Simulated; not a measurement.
**CoIr: the effect of functional**

CoIr:

```
Ir Co
1.0
     2.72710    0.00000    0.00000
    -1.36355    2.36174    0.00000
     0.00000    0.00000    4.18298
Ir Co
1 1
Direct
  0.66667 0.33333 0.50000
  0.00000 0.00000 0.00000
```

The cell comes from a database or a generator and needn't be the stable form of this composition.

The cell isn't the ideal one: volume scaled by 1.06.

Alike in all runs:

```yaml
Program: an electronic-structure code
Task: single point
Potentials_or_basis: built-in PAW
k_mesh: 11 × 11 × 7
Occupations: fermi-dirac, width 0.05 eV
Spin: collinear spin, ferromagnetic start
Starting_moments: "[0.6, 2.0] μB"
```

```csv
functional,cutoff,pressure (GPa),moment (μB)
LDA,420 eV (not typed: the program's choice for these potentials),-25.1,1.91
PBEsol,420 eV (not typed: the program's choice for these potentials),?,?
r2SCAN,500 eV (not typed: the program's choice for these potentials),-11.7,2.58
```

Question: What does the run with functional PBEsol give?

Answer: Pressure -18.0 GPa; moment 2.10 μB.

Caveats: the PAW data sets come from PBE, with cores solved anew for the run's functional, which leaves a small shift of forces and pressure; the magnetic or orbital state may not be the lowest (some runs).

Runs at the PBE level aren't shown here.

Wall time of the runs with 2 atoms in the input: LDA single point, 8.2 s; PBEsol single point, 11 s; r2SCAN single point, 24 s. They ran on one thread of Intel Xeon at 2.3 GHz. Launch command: `dft run input.yaml --threads 1 --pin off --max-ram 3584MiB --backend cpu --events-out ev --progress --plain --runs-dir out`. This isn't a like-for-like benchmark. The hosts were shared, and the program was a development build.
